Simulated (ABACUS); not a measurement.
# MoRh (P-6m2) in ABACUS: reference runs

Reference runs on MoRh: the cell as given and a disturbed copy.

Program: ABACUS 3.10.1. These are calculated values, not measurements. Logs are shortened: lines on timing, memory, paths and dates and some standing lists are left out, and cuts for length are marked.

## Step 1: The structure

Symmetry: P-6m2, No. 187, hexagonal system. The conventional cell has a = 2.795 Å, b = 2.795 Å, c = 4.437 Å, α = 90.00°, β = 90.00°, γ = 120.00°. Rh (site symmetry -6m2) is surrounded by 6 Mo at 2.74 Å and 6 Rh at 2.80 Å. Mo (site symmetry -6m2) has 6 Rh at 2.74 Å and 6 Mo at 2.80 Å as nearest neighbours.

The cell comes from a database or a generator and needn't be the stable form of this composition.

## Step 2: Single point, PBEsol

The input, INPUT:

```
INPUT_PARAMETERS
suffix              MoRh
calculation         scf
basis_type          pw
pseudo_dir          ./
symmetry            1
dft_functional      pbesol
ecutwfc             89
pseudo_rcut         7
nspin               1
nbands              20
ks_solver           dav
smearing_method     fd
smearing_sigma      0.00367493
scf_thr             1e-08
scf_nmax            100
mixing_type         broyden
mixing_beta         0.7
cal_force           1
cal_stress          1
kpar                4
```

The input, STRU:

```
ATOMIC_SPECIES
Rh 102.9055 Rh.upf
Mo 95.9500 Mo.upf

LATTICE_CONSTANT
1.8897261246

LATTICE_VECTORS
2.7954327564 0.0000000000 0.0000000000
-1.3977163782 2.4209157816 0.0000000000
0.0000000000 0.0000000000 4.4373670000

ATOMIC_POSITIONS
Direct

Rh
0.0
1
0.3333333333 0.6666666667 0.0000000000 1 1 1

Mo
0.0
1
0.0000000000 0.0000000000 0.5000000000 1 1 1
```

The input, KPT:

```
K_POINTS
0
Gamma
11 11 6 0 0 0
```

Potentials or basis: PseudoDojo NC SR 0.4.1 PBEsol standard, plane waves.

Started as:

```
> OMP_NUM_THREADS=1 mpirun -np 4 abacus > log
```

running log:

```text
ABACUS v3.10.1

               Atomic-orbital Based Ab-initio Computation at UStc

 ------------------------------------------------------------------------------------

 READING GENERAL INFORMATION
                           global_out_dir = OUT.MoRh/
                           global_in_card = INPUT
                               pseudo_dir = ./
                              orbital_dir =
                                    DSIZE = 4
                                    GSIZE = 1

 READING UNITCELL INFORMATION
                                    ntype = 2
                  lattice constant (Bohr) = 1.88973
              lattice constant (Angstrom) = 1

 READING ATOM TYPE 1
                               atom label = Rh
                      L=0, number of zeta = 1
                      L=1, number of zeta = 1
                      L=2, number of zeta = 1
             number of atom for this type = 1

 READING ATOM TYPE 2
                               atom label = Mo
                      L=0, number of zeta = 1
                      L=1, number of zeta = 1
                      L=2, number of zeta = 1
             number of atom for this type = 1

                        TOTAL ATOM NUMBER = 2
DIRECT COORDINATES
    atom                   x                   y                   z     mag                  vx                  vy                  vz
taud_Rh1            0.3333333333        0.6666666667        0.0000000000  0.0000        0.0000000000        0.0000000000        0.0000000000
taud_Mo1            0.0000000000        0.0000000000        0.5000000000  0.0000        0.0000000000        0.0000000000        0.0000000000

                          Volume (Bohr^3) = 202.652
                             Volume (A^3) = 30.0299

 Lattice vectors: (Cartesian coordinate: in unit of a_0)
             +2.79543                  +0                  +0
             -1.39772            +2.42092                  +0
                   +0                  +0            +4.43737
 Reciprocal vectors: (Cartesian coordinate: in unit of 2 pi/a_0)
            +0.357726           +0.206533                  -0
                   -0           +0.413067                  -0
                   +0                  -0           +0.225359
 The esolver type has been set to : ksdft_pw

                PAO radial cut off (Bohr) = 7

 Read in pseudopotential file is Rh.upf
                     pseudopotential type = NC
          exchange-correlation functional = PBESOL
                 nonlocal core correction = 1
                        valence electrons = 17
                                     lmax = 2
                           number of zeta = 4
                     number of projectors = 6
                           L of projector = 0
[... 5 lines left out ...]
                PAO radial cut off (Bohr) = 7

 Read in pseudopotential file is Mo.upf
                     pseudopotential type = NC
[... 189 lines left out ...]
 projector 2 L=0
 projector 3 L=1
 projector 4 L=1
 projector 5 L=2
 projector 6 L=2
      TOTAL NUMBER OF NONLOCAL PROJECTORS = 36

 Init Non-Local PseudoPotential table :
 Init Non-Local-Pseudopotential done.

                                     npwx = 2898

 Make real space PAO into reciprocal space.
       max mesh points in Pseudopotential = 701
     dq(describe PAO in reciprocal space) = 0.01
                                    max q = 1136

 number of pseudo atomic orbitals for Rh is 4
WARNING: norm of atomic wavefunction # 3 of atomic type Rh is 0.999885, renormalized
WARNING: norm of atomic wavefunction # 4 of atomic type Rh is 0.993215, renormalized

 number of pseudo atomic orbitals for Mo is 4
WARNING: norm of atomic wavefunction # 3 of atomic type Mo is 0.999077, renormalized
WARNING: norm of atomic wavefunction # 4 of atomic type Mo is 0.989366, renormalized

 -------------------------------------------
 SELF-CONSISTENT
 -------------------------------------------
                                 init_chg = atomic

 PW ALGORITHM --------------- ION=   1  ELEC=   1--------------------------------
 Notice: Threshold on eigenvalues was too large.
 hsover_error=0.31 > DRHO=0.295513
 Origin diag ethr = 0.01
 New diag ethr = 0.000953267

 Density error is 0.298474997018
                          Error Threshold = 0.000953267140422
----------------------------------------------------------
     Energy           Rydberg                 eV
----------------------------------------------------------
 E_KohnSham     -374.9055430384      -5100.8515971063
 E_Harris       -381.6704103376      -5192.8923385898
 E_Fermi        1.6272041747         22.1392485854
----------------------------------------------------------
[... 87 lines left out ...]
 Density error is 1.08503073633e-09
                          Error Threshold = 5.38058079325e-11
----------------------------------------------------------
     Energy           Rydberg                 eV
----------------------------------------------------------
 E_KohnSham     -374.9981777047      -5102.1119564001
 E_KS(sigma->0) -374.9976600788      -5102.1049137386
 E_Harris       -374.9977806483      -5102.1065541712
 E_band         -11.4314723379       -155.5331603245
 E_one_elec     -77.5383382465       -1054.9632136035
 E_Hartree      59.3475462874        807.4647918270
 E_xc           -58.0470846844       -789.7711039958
 E_Ewald        -298.7592658094      -4064.8283453050
 E_entropy(-TS) -0.0010352518        -0.0140853229
 E_descf        0.0000000000         0.0000000000
 E_exx          0.0000000000         0.0000000000
 E_Fermi        1.5528865956         21.1281060477
----------------------------------------------------------

 charge density convergence is achieved
 final etot is -5102.1119564 eV
 EFERMI = 21.128106048 eV

 STATE ENERGY(eV) AND OCCUPATIONS    NSPIN == 1
 1/16 kpoint (Cartesian) = 0.0000 0.0000 0.0000 (2863 pws)
       1       -57.4936     0.00275482
       2       -39.7821     0.00275482
       3       -25.5038     0.00275482
       4       -25.1445     0.00275482
       5       -25.1445     0.00275482
       6       -13.9391     0.00275482
[... 122 lines left out ...]
      19        25.1238    3.25045e-37
      20        28.2808    1.23216e-64

[... levels at 10 further k points ...]

------------------------------------------------------------------------------------------
 TOTAL-FORCE (eV/Angstrom)
------------------------------------------------------------------------------------------
                       Rh1         0.0000000000         0.0000000000         0.0000000000
                       Mo1         0.0000000000         0.0000000000         0.0000000000
------------------------------------------------------------------------------------------

----------------------------------------------------------------
 TOTAL-STRESS (KBAR)
----------------------------------------------------------------
      -126.0525201074        -0.0000000000         0.0000000000
        -0.0000000000      -126.0525201088         0.0000000000
        -0.0000000000        -0.0000000000      -116.4165906528
----------------------------------------------------------------
 TOTAL-PRESSURE: -122.840544 KBAR

 --------------------------------------------
 !FINAL_ETOT_IS -5102.1119564000719038 eV
 --------------------------------------------
```

Wall time 10 s (4 MPI ranks of Intel Xeon 6975P-C (Granite Rapids), shared host); peak memory 0.36 GiB.

What came out:

* Free energy: -5102.1120 eV
* Pressure: -12.3 GPa
* Band gap on the k mesh: none (metal or under the smearing width)

## Step 3: Single point, PBEsol (atoms moved at random, drawn with an rms of 0.05 Å)

INPUT is that of step 2.

Edit STRU of step 2 so:

```diff
@@ -18,3 +18,3 @@
 1
-0.3333333333 0.6666666667 0.0000000000 1 1 1
+0.3188150000 0.6834520000 0.0017910000 1 1 1
 
@@ -23,2 +23,2 @@
 1
-0.0000000000 0.0000000000 0.5000000000 1 1 1
+0.0029520000 -0.0063120000 0.5042930000 1 1 1
```

KPT is that of step 2.

Potentials or basis: PseudoDojo NC SR 0.4.1 PBEsol standard, plane waves.

Started as:

```
> OMP_NUM_THREADS=1 mpirun -np 4 abacus > log
```

Wall time 54 s (4 MPI ranks of Intel Xeon 6975P-C (Granite Rapids), shared host); peak memory 0.68 GiB.

Results (log left out):

- Free energy: -5102.0934 eV
- Pressure: -12.0 GPa
- Largest force: 0.386 eV/Å
- Band gap on the k mesh: none (metal or under the smearing width)

Forces in eV/Å, atoms in the order of the input:
```
Rh   0.309 -0.220  0.072
Mo  -0.309  0.220 -0.072
```

Stress tensor (GPa, compression positive):
```
-11.86  -0.85   0.12
 -0.85 -13.08  -0.08
  0.12  -0.08 -11.02
```

Levels at points of the mesh, in eV from the Fermi level:
| k point | band 14 | band 15 | band 16 | band 17 | band 18 | band 19 |
| --- | --- | --- | --- | --- | --- | --- |
| (0.00, 0.00, 0.00) | -1.57 | -1.25 | -0.56 | -0.46 | 1.29 | 2.25 |
| (0.00, 0.00, 0.50) | -1.96 | -1.91 | -1.53 | 0.38 | 0.59 | 2.27 |
